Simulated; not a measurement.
# C6H18N2O2Zr: single points with varied inputs, part 2 of 2

Gaussian basis; the settings change from run to run. The steps go on from the part before.

### 7 PBE0/def2-TZVP

This run has coordinates scaled by 1.12, D3(BJ) with three-body dispersion, high accuracy, the search for lower states set to light.

Input file in.yaml:

```yaml
crystal:
  periodic: [false, false, false]
  atoms:
    - {symbol: C, position_ang: [-3.806359, 2.222014, -1.214953]}
    - {symbol: C, position_ang: [-2.891317, 1.550905, 0.058319]}
    - {symbol: N, position_ang: [-1.702341, 0.558110, -0.418619]}
    - {symbol: C, position_ang: [-2.223703, -0.839962, -1.043428]}
    - {symbol: Zr, position_ang: [0.546483, 0.978806, -0.294772]}
    - {symbol: O, position_ang: [0.739093, 2.693885, 1.038305]}
    - {symbol: O, position_ang: [1.486783, 1.292857, -2.237195]}
    - {symbol: N, position_ang: [1.490139, -0.938626, 0.531601]}
    - {symbol: C, position_ang: [0.813972, -1.686672, 1.796515]}
    - {symbol: C, position_ang: [2.830079, -1.662542, -0.022811]}
    - {symbol: C, position_ang: [4.174554, -1.558302, 1.021431]}
    - {symbol: H, position_ang: [-4.665605, 2.975591, -0.775700]}
    - {symbol: H, position_ang: [-3.086389, 2.861002, -1.971202]}
    - {symbol: H, position_ang: [-4.373320, 1.359116, -1.870959]}
    - {symbol: H, position_ang: [-2.395227, 2.460350, 0.714350]}
    - {symbol: H, position_ang: [-3.650400, 0.946048, 0.822001]}
    - {symbol: H, position_ang: [-1.278611, -1.588232, -1.270177]}
    - {symbol: H, position_ang: [-2.834459, -0.699744, -2.101882]}
    - {symbol: H, position_ang: [-2.972306, -1.429241, -0.260477]}
    - {symbol: H, position_ang: [1.192420, 3.246997, 1.830268]}
    - {symbol: H, position_ang: [1.486899, 1.550915, -3.272584]}
    - {symbol: H, position_ang: [1.515355, -1.660152, 2.806656]}
    - {symbol: H, position_ang: [-0.254547, -1.159009, 2.086815]}
    - {symbol: H, position_ang: [0.576536, -2.869893, 1.542958]}
    - {symbol: H, position_ang: [3.123636, -1.158126, -1.101235]}
    - {symbol: H, position_ang: [2.590349, -2.852569, -0.250053]}
    - {symbol: H, position_ang: [4.461642, -0.387932, 1.236840]}
    - {symbol: H, position_ang: [5.149260, -2.106623, 0.523008]}
    - {symbol: H, position_ang: [3.957405, -2.098995, 2.097016]}
basis:
  gaussian: {orbitals: def2-TZVP}
hamiltonian: {xc: {name: PBE0}, dispersion: d3bjatm}
accuracy: high
scf: {lower_state_search: light}
```

Started as:

```sh
$ dft run in.yaml --threads 11 --pin off --events-out ev --progress --plain --max-ram 174080MiB --backend cuda --devices 0, --max-vram 75GiB
```

Output:

```text
Functional definition: PBE0
  name "PBE0"
  cite "Adamo & Barone, J. Chem. Phys. 110, 6158 (1999) doi:10.1063/1.478522"
  cite "Perdew, Burke & Ernzerhof, Phys. Rev. Lett. 77, 3865 (1996) doi:10.1103/PhysRevLett.77.3865"
  parent pbe
  parameter a = 0.25
  parameter kappa = 0.804
  parameter beta = 0.06672455060314922
  exchange = (1 - a)*pbe_x(kappa = kappa, mu = beta*pi^2/3) + a*exact_x
  correlation = pbe_c(beta = beta)
8995 factors; integrals over basis functions are off by at most 1.2e-7 eV
mean field evaluation 1: about -14825.5101 eV, gradient 1.2e2 eV
mean field evaluation 2: about -14548.3033 eV, gradient 3.6e2 eV
mean field evaluation 4: about -14853.5273 eV, gradient 2.7e1 eV
mean field evaluation 8: about -14855.4441 eV, gradient 8.8e-1 eV
mean field evaluation 16: about -14855.7870 eV, gradient 4.8e-3 eV
mean field -14855.78704841 eV, -545.9401044148 hartree, gradient 6.3e-8 eV, S^2 0.000000; 0 other end points of the search recorded, 0 dependent functions left out
reference -14855.78705564 eV, -545.9401046808 hartree; 48, 48 occupied and 410, 410 virtual orbitals, 8995 factors
Total energy: -14856.37993690 eV, -545.9618926650 hartree
```

Run time: 15 s. Hardware: 1 × H100 with 11 threads of AMD EPYC 7R13, shared host; peak host memory 2.2 GiB.

### 8 wB97X-V/def2-mTZVP

Options: density fitting with def2-universal-jkfit, high accuracy, the search for lower states set to light.

Input file in.yaml:

```yaml
crystal:
  periodic: [false, false, false]
  atoms:
    - {symbol: C, position_ang: [-3.398535, 1.983941, -1.084780]}
    - {symbol: C, position_ang: [-2.581533, 1.384736, 0.052070]}
    - {symbol: N, position_ang: [-1.519948, 0.498313, -0.373767]}
    - {symbol: C, position_ang: [-1.985449, -0.749966, -0.931632]}
    - {symbol: Zr, position_ang: [0.487932, 0.873934, -0.263189]}
    - {symbol: O, position_ang: [0.659905, 2.405255, 0.927058]}
    - {symbol: O, position_ang: [1.327484, 1.154336, -1.997496]}
    - {symbol: N, position_ang: [1.330481, -0.838059, 0.474643]}
    - {symbol: C, position_ang: [0.726761, -1.505957, 1.604031]}
    - {symbol: C, position_ang: [2.526856, -1.484412, -0.020367]}
    - {symbol: C, position_ang: [3.727281, -1.391341, 0.911992]}
    - {symbol: H, position_ang: [-4.165719, 2.656778, -0.692590]}
    - {symbol: H, position_ang: [-2.755704, 2.554466, -1.760002]}
    - {symbol: H, position_ang: [-3.904750, 1.213496, -1.670499]}
    - {symbol: H, position_ang: [-2.138596, 2.196741, 0.637813]}
    - {symbol: H, position_ang: [-3.259286, 0.844686, 0.733930]}
    - {symbol: H, position_ang: [-1.141617, -1.418064, -1.134086]}
    - {symbol: H, position_ang: [-2.530767, -0.624771, -1.876681]}
    - {symbol: H, position_ang: [-2.653844, -1.276108, -0.232569]}
    - {symbol: H, position_ang: [1.064660, 2.899104, 1.634168]}
    - {symbol: H, position_ang: [1.327588, 1.384745, -2.921950]}
    - {symbol: H, position_ang: [1.352996, -1.482278, 2.505943]}
    - {symbol: H, position_ang: [-0.227274, -1.034830, 1.863227]}
    - {symbol: H, position_ang: [0.514764, -2.562404, 1.377641]}
    - {symbol: H, position_ang: [2.788961, -1.034041, -0.983245]}
    - {symbol: H, position_ang: [2.312812, -2.546937, -0.223261]}
    - {symbol: H, position_ang: [3.983609, -0.346368, 1.104322]}
    - {symbol: H, position_ang: [4.597553, -1.880913, 0.466972]}
    - {symbol: H, position_ang: [3.533397, -1.874103, 1.872335]}
basis:
  gaussian: {orbitals: def2-mTZVP, fitting: {mean_field: def2-universal-jkfit}}
hamiltonian: {xc: {name: wB97X-V}}
accuracy: high
scf: {lower_state_search: light}
output: {forces: true}
```

Launched as before.

Output (excerpt; [...] marks lines left out):

```text
Functional definition: wB97X-V
  name "wB97X-V"
  cite "Mardirossian & Head-Gordon, Phys. Chem. Chem. Phys. 16, 9904 (2014) doi:10.1039/C3CP54374A"
  cite "Becke, J. Chem. Phys. 107, 8554 (1997) doi:10.1063/1.475007"
  cite "Vydrov & Van Voorhis, J. Chem. Phys. 133, 244103 (2010) doi:10.1063/1.3521275"
[...]
      + integral(e_c_pw_opposite_spin*poly(b97_u_opposite, cos0, cos1)) + vv10(b, c)
1337 factors; integrals over basis functions are off by at most 9.2e-1 eV
1337 factors; integrals over basis functions are off by at most 4.6e-6 eV
[...]
mean field -14874.37249063 eV, -546.6231068188 hartree, gradient 5.3e-8 eV, S^2 0.000000; 0 other end points of the search recorded, 0 dependent functions left out
[...]
reference -14874.37249017 eV, -546.6231068019 hartree; 48, 48 occupied and 239, 239 virtual orbitals, 1337 factors
Total energy: -14874.37249017 eV, -546.6231068019 hartree
[...]
Atom 19 at     1.064660     2.899104     1.634168 Å, force     0.188304     0.109781     0.255158 eV/Å
Atom 20 at     1.327588     1.384745    -2.921950 Å, force    -0.077809     0.087754    -0.314508 eV/Å
Atom 21 at     1.352996    -1.482278     2.505943 Å, force     0.005899     0.003851     0.024364 eV/Å
Atom 22 at    -0.227274    -1.034830     1.863227 Å, force    -0.051636     0.006356     0.028194 eV/Å
Atom 23 at     0.514764    -2.562404     1.377641 Å, force    -0.004651    -0.031272    -0.004597 eV/Å
Atom 24 at     2.788961    -1.034041    -0.983245 Å, force     0.029037     0.000096    -0.042256 eV/Å
Atom 25 at     2.312812    -2.546937    -0.223261 Å, force    -0.004089    -0.027631    -0.014823 eV/Å
Atom 26 at     3.983609    -0.346368     1.104322 Å, force     0.011630     0.052813     0.014448 eV/Å
Atom 27 at     4.597553    -1.880913     0.466972 Å, force     0.045081    -0.019556    -0.020223 eV/Å
Atom 28 at     3.533397    -1.874103     1.872335 Å, force     0.004214    -0.022763     0.045352 eV/Å
Dipole moment:    -0.011999    -0.021174     0.006127 e Å
```

Wall time 12 s (1 × H100 with 11 threads of AMD EPYC 7R13, shared host); peak host memory 1.4 GiB.

Largest force 0.350 eV/Å, dipole 0.12 D.

### 9 r2SCANh/ANO-RCC-VTZP

This run has high accuracy, the search for lower states set to full.

in.yaml, as its differences from that of step 8:

```diff
@@ -33,6 +33,6 @@
 basis:
-  gaussian: {orbitals: def2-mTZVP, fitting: {mean_field: def2-universal-jkfit}}
-hamiltonian: {xc: {name: wB97X-V}}
+  gaussian: {orbitals: ANO-RCC-VTZP}
+hamiltonian: {xc: {name: r2SCANh}}
 accuracy: high
-scf: {lower_state_search: light}
+scf: {lower_state_search: full}
 output: {forces: true}
```

The command is unchanged.

Output (excerpt; [...] marks lines left out):

```text
Functional definition: r2SCANh
  name "r2SCANh"
  cite "Bursch, Neugebauer, Ehlert & Grimme, J. Chem. Phys. 156, 134105 (2022) doi:10.1063/5.0086040"
  cite "Furness, Kaplan, Ning, Perdew & Sun, J. Phys. Chem. Lett. 11, 8208 (2020) doi:10.1021/acs.jpclett.0c02405"
  cite "Furness, Kaplan, Ning, Perdew & Sun, J. Phys. Chem. Lett. 11, 9248 (2020) doi:10.1021/acs.jpclett.0c03077"
  parent r2scan
[...]
12053 factors; integrals over basis functions are off by at most 4.6e-9 eV
[...]
mean field -111515.43289305 eV, -4098.1165709445 hartree, gradient 3.4e-8 eV, S^2 0.000000; 3 other end points of the search recorded, 0 dependent functions left out
[...]
reference -111515.43289696 eV, -4098.1165710879 hartree; 62, 62 occupied and 558, 558 virtual orbitals, 12053 factors
Total energy: -111515.43289696 eV, -4098.1165710879 hartree
Relativity: scalar
[...]
Atom 19 at     1.064660     2.899104     1.634168 Å, force    -0.031558    -0.045188    -0.061283 eV/Å
Atom 20 at     1.327588     1.384745    -2.921950 Å, force    -0.003833    -0.018160     0.080208 eV/Å
Atom 21 at     1.352996    -1.482278     2.505943 Å, force    -0.044361    -0.001602    -0.066751 eV/Å
Atom 22 at    -0.227274    -1.034830     1.863227 Å, force     0.073741    -0.027049    -0.022988 eV/Å
Atom 23 at     0.514764    -2.562404     1.377641 Å, force     0.020064     0.066351     0.012941 eV/Å
Atom 24 at     2.788961    -1.034041    -0.983245 Å, force    -0.019930    -0.026601     0.075566 eV/Å
Atom 25 at     2.312812    -2.546937    -0.223261 Å, force     0.012120     0.061509     0.018084 eV/Å
Atom 26 at     3.983609    -0.346368     1.104322 Å, force    -0.023746    -0.084542    -0.015361 eV/Å
Atom 27 at     4.597553    -1.880913     0.466972 Å, force    -0.074796     0.041774     0.035363 eV/Å
Atom 28 at     3.533397    -1.874103     1.872335 Å, force     0.015538     0.039986    -0.086239 eV/Å
Dipole moment:    -0.020498    -0.036317     0.010717 e Å
```

Run time: 2 min. Hardware: 1 × H100 with 11 threads of AMD EPYC 7R13, shared host; peak host memory 4.9 GiB.

Largest force 0.201 eV/Å, dipole 0.21 D.

### 10 CAM-B3LYP/x2c-TZVPPall

in.yaml, as its differences from that of step 9:

```diff
@@ -33,6 +33,4 @@
 basis:
-  gaussian: {orbitals: ANO-RCC-VTZP}
-hamiltonian: {xc: {name: r2SCANh}}
-accuracy: high
-scf: {lower_state_search: full}
+  gaussian: {orbitals: x2c-TZVPPall}
+hamiltonian: {xc: {name: CAM-B3LYP}}
 output: {forces: true}
```

Launched as before.

Output (excerpt; [...] marks lines left out):

```text
Functional definition: CAM-B3LYP
  name "CAM-B3LYP"
  cite "Yanai, Tew & Handy, Chem. Phys. Lett. 393, 51 (2004) doi:10.1016/j.cplett.2004.06.011"
  cite "Iikura, Tsuneda, Yanai & Hirao, J. Chem. Phys. 115, 3540 (2001) doi:10.1063/1.1383587"
  cite "Becke, Phys. Rev. A 38, 3098 (1988) doi:10.1103/PhysRevA.38.3098"
  cite "Lee, Yang & Parr, Phys. Rev. B 37, 785 (1988) doi:10.1103/PhysRevB.37.785"
  cite "Vosko, Wilk & Nusair, Can. J. Phys. 58, 1200 (1980) doi:10.1139/p80-159"
[...]
  # Exact exchange under (alpha + beta erf(omega r))/r, Becke's under what is left of 1/r.
[...]
3364 factors; their error is unknown
867 factors; integrals over basis functions are off by at most 1.2e-5 eV
[...]
mean field -111525.17771964 eV, -4098.4746867164 hartree, gradient 3.7e-5 eV, S^2 0.000000; 0 other end points of the search recorded, 0 dependent functions left out
[...]
Atom 19 at     1.064660     2.899104     1.634168 Å, force    -0.018016     0.012083    -0.007776 eV/Å
Atom 20 at     1.327588     1.384745    -2.921950 Å, force     0.021488    -0.005805     0.005806 eV/Å
Atom 21 at     1.352996    -1.482278     2.505943 Å, force    -0.064768    -0.006024    -0.089775 eV/Å
Atom 22 at    -0.227274    -1.034830     1.863227 Å, force     0.094112    -0.056041    -0.012570 eV/Å
Atom 23 at     0.514764    -2.562404     1.377641 Å, force     0.022740     0.095997     0.026169 eV/Å
Atom 24 at     2.788961    -1.034041    -0.983245 Å, force    -0.013604    -0.052358     0.098976 eV/Å
Atom 25 at     2.312812    -2.546937    -0.223261 Å, force     0.026206     0.102865     0.021400 eV/Å
Atom 26 at     3.983609    -0.346368     1.104322 Å, force    -0.013731    -0.090773    -0.013506 eV/Å
Atom 27 at     4.597553    -1.880913     0.466972 Å, force    -0.069516     0.043432     0.038763 eV/Å
Atom 28 at     3.533397    -1.874103     1.872335 Å, force     0.022472     0.045193    -0.084423 eV/Å
Dipole moment:    -0.013262    -0.023434     0.006817 e Å
```

Wall time 16 s (1 × H100 with 11 threads of AMD EPYC 7R13, shared host); peak host memory 1.6 GiB.

Largest force 0.261 eV/Å, dipole 0.13 D.

### 11 All runs side by side

| level | charge | multiplicity | geometry | functions | energy (eV) | time |
| --- | --- | --- | --- | --- | --- | --- |
| wPBEh/def2-TZVPD | 0 | 1 | relaxed | 578 | -14865.993 | 16 s |
| wPBEh/STO-3G | 0 | 1 | relaxed | 95 | -108775.438 | 2.4 s |
| PBE0/def2-SVP | 1 | 2 | scaled | 261 | -14835.043 | 12 s |
| SPW92/ANO-RCC-VTZP | 0 | 1 | relaxed | 620 | -111288.402 | 94 s |
| wB97X/def2-SVPD | 1 | 2 | relaxed | 384 | -14855.261 | 19 s |
| PBE0/def2-TZVP | 0 | 1 | scaled | 458 | -14856.380 | 15 s |
| wB97X-V/def2-mTZVP | 0 | 1 | relaxed | 287 | -14874.372 | 12 s |
| r2SCANh/ANO-RCC-VTZP | 0 | 1 | relaxed | 620 | -111515.433 | 2 min |
| CAM-B3LYP/x2c-TZVPPall | 0 | 1 | relaxed | 641 | -111525.178 | 16 s |

### 12 Outcome

This closing draws on all 2 parts.

```
                                         quantity                        value
                                             runs                            9
                                         quickest          wPBEh/STO-3G, 2.4 s
                                          slowest  r2SCANh/ANO-RCC-VTZP, 2 min
spread of total energies, same state and geometry                   96659.2 eV
                  dipole, same state and geometry               0.12 to 0.29 D
```

Run time spans a factor of 50, from wPBEh/STO-3G to r2SCANh/ANO-RCC-VTZP. The jobs differ in tasks and options as well as level. The totals spread over 96659 eV; they can't be compared across methods or bases. Some of these runs are scalar-relativistic and others not, which shifts the totals of all-electron atoms past neon by eV; core potentials, where a basis has them, take the core out of the total altogether. At the PBE0-D4/def2-TZVP geometry and in the same state, runs without warnings or point charges leave forces up to 0.95 eV/Å (SPW92/ANO-RCC-VTZP).
